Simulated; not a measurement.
# F on a SiC(100) slab cut from the F-43m phase: a line through a two-coordinate scan, part 2 of 2

Aim: follow the energy of F on a SiC(100) slab cut from the F-43m phase (6 atoms of substrate and one adsorbate in a 1 × 1 cell) along one coordinate, height of F7 above the plane of Si6, with the other held at position of F7 along the diagonal of the surface cell, from above Si6 = 2.18 Å.

DFT PBEsol, scalar-relativistic, plane waves, PAW.

**6. The run at (2.18 Å, 1.30 Å)**

The COD entry's cell or inner coordinates are ideal or old and differ from later refinements, so a difference from it is no clean test against experiment.

The input, input.yaml:

```yaml
crystal:
  lattice:
    - [3.0807229203, 0.0, 0.0]
    - [0.0, 3.0807229203, 0.0]
    - [0.0, 0.0, 22.4397802203]
  atoms:
    - { symbol: C, position: [0.0, 0.5, 0.1782548653] }
    - { symbol: Si, position: [0.5, 0.5, 0.2267936666] }
    - { symbol: C, position: [0.5, 0.0, 0.2753324679] }
    - { symbol: Si, position: [0.0, 0.0, 0.3227303214] }
    - { symbol: C, position: [0.0, 0.5, 0.3715446449] }
    - { symbol: Si, position: [0.5, 0.5, 0.4206716879] }
    - { symbol: F, position: [1.0, 1.0, 0.4786045191], spin: 1.0 }
basis:
  ecutwfc: 420
kpoints:
  mp_grid: { grid: [9, 9, 1] }
hamiltonian:
  xc: pbesol
  pseudopotentials: { kind: paw, paw: { folder: soft_1 } }
scf:
  occupations: { method: gaussian, width: 0.05 }
output:
  forces: true
  eigenvalues: true
  populations: true
magnetization:
  spin_polarized: true
efield:
  axis: 3
  dipole_correction: true
  ramp_width: 0.04
```

Started as:

```bash
$ dft run input.yaml --threads 1 --pin off --max-ram 3072MiB --backend cpu --events-out ev --progress --plain --runs-dir out
```

Log (excerpt; [...] marks lines left out):

```text
Warning: <dir> the record states the generating functional pbe (its physics header spells it `PBE`), which answers neither for hamiltonian.xc's functional nor for the pbesol family's — results may be inconsistent (PPs are generated against a specific XC)
[...]
Warning: RAYON_NUM_THREADS=1 ignored (pool sized by the plan → 1); use --threads N
[...]
Pseudopotentials: kind: paw
Pseudopotential: C, paw, valence charge 4, recommended cutoff 420 eV (normal), <dir>
Pseudopotential: Si, paw, valence charge 4, recommended cutoff 420 eV (normal), <dir>
Pseudopotential: F, paw, valence charge 7, recommended cutoff 420 eV (normal), <dir>
Functional definition: PBEsol
[...]
Crystal: 7 atoms, lattice volume = 212.973 Å³
Basis set: ecut = 420 eV, 4171 PW (Γ), exchange–correlation on 48×48×300 points (8 copies of the dense FFT grid, shifted against one another)
Bands: 23, of which v1, the nominal top of the filled ones, is band 16 counted from 1 (15 counted from 0)
Symmetry: 4 space group operations
k-points: 25 of 81
[...]
Fermi energy:    -1.517094 eV
Dipole field:    D = -0.020726 V/Å  (p = -0.024394 e·Å, saw-weighted, corrected)
Work function:   Φ+ = 7.3199 eV   Φ− = 6.8549 eV
Levels:          The Fermi level and band energies are counted from a zero that moves with the ramp; work functions are not
[...]
--- Forces (eV/Å), atoms counted from 1 ---
  atom   1  C      0.00000000     0.00000000     2.07914987
  atom   2  Si     0.00000000     0.00000000    -2.55718963
  atom   3  C      0.00000000     0.00000000     0.38656480
  atom   4  Si     0.00000000     0.00000000    -0.06486986
  atom   5  C      0.00000000     0.00000000     0.44504730
  atom   6  Si     0.00000000     0.00000000     0.76115750
  atom   7  F      0.00000000     0.00000000    -1.04986054
[...]
--- Band table (eV; the first three rows and the last of 50) ---
[... band rows left out ...]
[...]
--- Löwdin populations: 7 sites ---
  site symbol       q [e]    m [muB]
     0      C      4.4044    -0.6405
     1     Si      3.0568     0.0263
     2      C      4.8925    -0.0594
     3     Si      3.0007     0.0070
     4      C      4.8504     0.0793
     5     Si      3.0210     0.4593
     6      F      7.4386     0.1150
  spilling = 0.010829 (of n_electrons = 31.000000)
```

Run time: 92 s. Hardware: 1 thread of Arm Neoverse V2, shared host; peak memory 0.49 GiB.

From the log: work function 7.32 eV (top face), 6.85 eV (bottom face); dipole along +c -0.024 e·Å per cell.

**7. Grid point (2.18 Å, 2.23 Å)**

input.yaml: that of step 6 with these lines changed.

```diff
@@ -12,3 +12,3 @@
     - { symbol: Si, position: [0.5, 0.5, 0.4206716879] }
-    - { symbol: F, position: [1.0, 1.0, 0.4786045191], spin: 1.0 }
+    - { symbol: F, position: [1.0, 1.0, 0.5200487752], spin: 1.0 }
 basis:
```

Started as:

```bash
$ dft run input.yaml --threads 1 --pin off --max-ram 3072MiB --backend cpu --events-out ev --progress --plain --runs-dir out
```

Log (excerpt; [...] marks lines left out):

```text
Warning: <dir> the record states the generating functional pbe (its physics header spells it `PBE`), which answers neither for hamiltonian.xc's functional nor for the pbesol family's — results may be inconsistent (PPs are generated against a specific XC)
[...]
Warning: RAYON_NUM_THREADS=1 ignored (pool sized by the plan → 1); use --threads N
[...]
[... 5 set-up lines as earlier in the session ...]
[...]
Crystal: 7 atoms, lattice volume = 212.973 Å³
Basis set: ecut = 420 eV, 4171 PW (Γ), exchange–correlation on 48×48×300 points (8 copies of the dense FFT grid, shifted against one another)
Bands: 23, of which v1, the nominal top of the filled ones, is band 16 counted from 1 (15 counted from 0)
[... 1 set-up line as earlier in the session ...]
k-points: 25 of 81
[...]
Fermi energy:    -2.601179 eV
Dipole field:    D = -0.158237 V/Å  (p = -0.186239 e·Å, saw-weighted, corrected)
Work function:   Φ+ = 10.3627 eV   Φ− = 6.8119 eV
Levels:          The Fermi level and band energies are counted from a zero that moves with the ramp; work functions are not
[...]
--- Forces (eV/Å), atoms counted from 1 ---
  atom   1  C      0.00000000     0.00000000     2.12778036
  atom   2  Si     0.00000000     0.00000000    -2.56042036
  atom   3  C      0.00000000     0.00000000     0.40242760
  atom   4  Si     0.00000000     0.00000000     0.04758899
  atom   5  C      0.00000000     0.00000000     0.67882689
  atom   6  Si     0.00000000     0.00000000     1.44360113
  atom   7  F      0.00000000     0.00000000    -2.13984154
[...]
--- Band table (eV; the first three rows and the last of 50) ---
[... band rows left out ...]
[...]
--- Löwdin populations: 7 sites ---
  site symbol       q [e]    m [muB]
     0      C      4.4042    -0.6807
     1     Si      3.0531     0.0207
     2      C      4.8929    -0.0718
     3     Si      2.9904    -0.0028
     4      C      4.8508    -0.0032
     5     Si      3.1909     0.0087
     6      F      7.2986     0.0547
  spilling = 0.010292 (of n_electrons = 31.000000)
```

Run time: 59 s. Hardware: 1 thread of Arm Neoverse V2, shared host; peak memory 0.49 GiB.

From the log: work function 10.36 eV (top face), 6.81 eV (bottom face); dipole along +c -0.186 e·Å per cell.

**8. The run at (2.18 Å, 2.73 Å)**

input.yaml: that of step 7 with these lines changed.

```diff
@@ -12,3 +12,3 @@
     - { symbol: Si, position: [0.5, 0.5, 0.4206716879] }
-    - { symbol: F, position: [1.0, 1.0, 0.5200487752], spin: 1.0 }
+    - { symbol: F, position: [1.0, 1.0, 0.5423306334], spin: 1.0 }
 basis:
```

Started as:

```bash
$ dft run input.yaml --threads 1 --pin off --max-ram 3072MiB --backend cpu --events-out ev --progress --plain --runs-dir out
```

Log (excerpt; [...] marks lines left out):

```text
[...]
SCF converged after 31 iterations
Magnetization: 0.1240 μB (15.5620 up, 15.4380 down)
Absolute magnetization: 1.7696 μB (∫|ρ↑−ρ↓|, with the PAW one-centre terms)
Spin contamination: 0.8097 ħ² per cell (⟨S²⟩ above its minimum at these occupations)
[...]
Free energy (F): -3396.967206 eV
[...]
E sigma→0 (E₀):  -3396.964767 eV
Entropy (-TS):   -0.004878 eV (-0.697 meV/atom)
Fermi energy:    -2.536908 eV
Dipole field:    D = -0.159184 V/Å  (p = -0.187353 e·Å, saw-weighted, corrected)
Work function:   Φ+ = 10.2548 eV   Φ− = 6.6827 eV
Levels:          The Fermi level and band energies are counted from a zero that moves with the ramp; work functions are not
[...]
--- Forces (eV/Å), atoms counted from 1 ---
  atom   1  C      0.00000000     0.00000000     2.07740958
  atom   2  Si     0.00000000     0.00000000    -2.48302266
  atom   3  C      0.00000000     0.00000000     0.23280444
  atom   4  Si     0.00000000     0.00000000     0.25796956
  atom   5  C      0.00000000     0.00000000     0.21204387
  atom   6  Si     0.00000000     0.00000000     0.52113874
  atom   7  F      0.00000000     0.00000000    -0.81828139
[...]
--- Band table (eV; the first three rows and the last of 50) ---
  k-point 0 ↑: bands = ["-22.8034", "-18.1764", "-16.2605", "-13.3662", "-9.9698", "-6.5978", "-6.1444", "-6.0855", "-4.7416", "-4.5819", "-4.3822", "-3.9044", "-3.8101", "-3.2048", "-2.9922", "-2.3733", "-0.8892", "-0.8068", "1.0597", "1.9336", "2.8860", "3.3576", "3.9534"]
[...]
--- Löwdin populations: 7 sites ---
  site symbol       q [e]    m [muB]
     0      C      4.3980    -0.7319
     1     Si      3.0542     0.0246
     2      C      4.8884    -0.0789
     3     Si      2.9948     0.0095
     4      C      4.8541     0.0400
     5     Si      3.3151     0.1178
     6      F      7.1938     0.7498
  spilling = 0.009729 (of n_electrons = 31.000000)
```

Wall time 51 s (1 thread of Arm Neoverse V2, shared host); peak memory 0.49 GiB.

Read from this run: work function 10.25 eV (top face), 6.68 eV (bottom face); dipole along +c -0.187 e·Å per cell.

**9. Point (2.18 Å, 3.43 Å)**

input.yaml: that of step 8 with these lines changed.

```diff
@@ -12,3 +12,3 @@
     - { symbol: Si, position: [0.5, 0.5, 0.4206716879] }
-    - { symbol: F, position: [1.0, 1.0, 0.5423306334], spin: 1.0 }
+    - { symbol: F, position: [1.0, 1.0, 0.5735252348], spin: 1.0 }
 basis:
```

Started as:

```bash
$ dft run input.yaml --threads 1 --pin off --max-ram 3072MiB --backend cpu --events-out ev --progress --plain --runs-dir out
```

Log (excerpt; [...] marks lines left out):

```text
Warning: <dir> the record states the generating functional pbe (its physics header spells it `PBE`), which answers neither for hamiltonian.xc's functional nor for the pbesol family's — results may be inconsistent (PPs are generated against a specific XC)
[...]
Warning: RAYON_NUM_THREADS=1 ignored (pool sized by the plan → 1); use --threads N
[...]
[... 5 set-up lines as earlier in the session ...]
[...]
Crystal: 7 atoms, lattice volume = 212.973 Å³
Basis set: ecut = 420 eV, 4171 PW (Γ), exchange–correlation on 48×48×300 points (8 copies of the dense FFT grid, shifted against one another)
Bands: 23, of which v1, the nominal top of the filled ones, is band 16 counted from 1 (15 counted from 0)
[... 1 set-up line as earlier in the session ...]
k-points: 25 of 81
[...]
Fermi energy:    -2.612701 eV
Dipole field:    D = -0.167510 V/Å  (p = -0.197153 e·Å, saw-weighted, corrected)
Work function:   Φ+ = 10.4233 eV   Φ− = 6.6644 eV
Levels:          The Fermi level and band energies are counted from a zero that moves with the ramp; work functions are not
[...]
--- Forces (eV/Å), atoms counted from 1 ---
  atom   1  C      0.00000000     0.00000000     2.05202259
  atom   2  Si     0.00000000     0.00000000    -2.40287601
  atom   3  C      0.00000000     0.00000000     0.12491335
  atom   4  Si     0.00000000     0.00000000     0.36525284
  atom   5  C      0.00000000     0.00000000    -0.07090553
  atom   6  Si     0.00000000     0.00000000     0.19712437
  atom   7  F      0.00000000     0.00000000    -0.26546459
[...]
--- Band table (eV; the first three rows and the last of 50) ---
[... band rows left out ...]
[...]
--- Löwdin populations: 7 sites ---
  site symbol       q [e]    m [muB]
     0      C      4.3934    -0.7560
     1     Si      3.0546     0.0236
     2      C      4.8867    -0.0908
     3     Si      2.9975     0.0024
     4      C      4.8560     0.0006
     5     Si      3.3876     0.0350
     6      F      7.1311     0.8541
  spilling = 0.009454 (of n_electrons = 31.000000)
```

Run time: 60 s. Hardware: 1 thread of Arm Neoverse V2, shared host; peak memory 0.49 GiB.

This gives work function 10.42 eV (top face), 6.66 eV (bottom face); dipole along +c -0.197 e·Å per cell.

**10. Results**

The summary covers parts 1 to 2.

```
height of F7 above the plane of Si6 (Å)  step  energy (eV)  slope (eV per Å)
                                  −0.30     3         6.31              −6.7
                                   0.23     4         2.19              −6.5
                                   0.77     5         0.08              −1.7
                                   1.30     6         0.00               1.0
                                   1.83     –         0.96               2.2
                                   2.23     7         1.86               2.1
                                   2.73     8         2.50               0.8
                                   3.43     9         2.84               0.3
```

Energies count from the lowest point of the line. Rows without a step come from runs not printed here or follow by symmetry. Slopes come from the forces (and the stress, where the cell changes), not from differences of energies.

The lowest point computed on the line is at 1.30 Å. The highest point computed, at −0.30 Å, lies 6.31 eV above the lowest. This is one cut through a surface in two coordinates; the map's lowest point lies off it. Between some neighbouring points the energy changes steeply, from close contacts of the rigid frames or a change of state; the map doesn't tell which. The host is rigid and the atom is kept to this plane, so wells and barriers of the map are not those of diffusion.
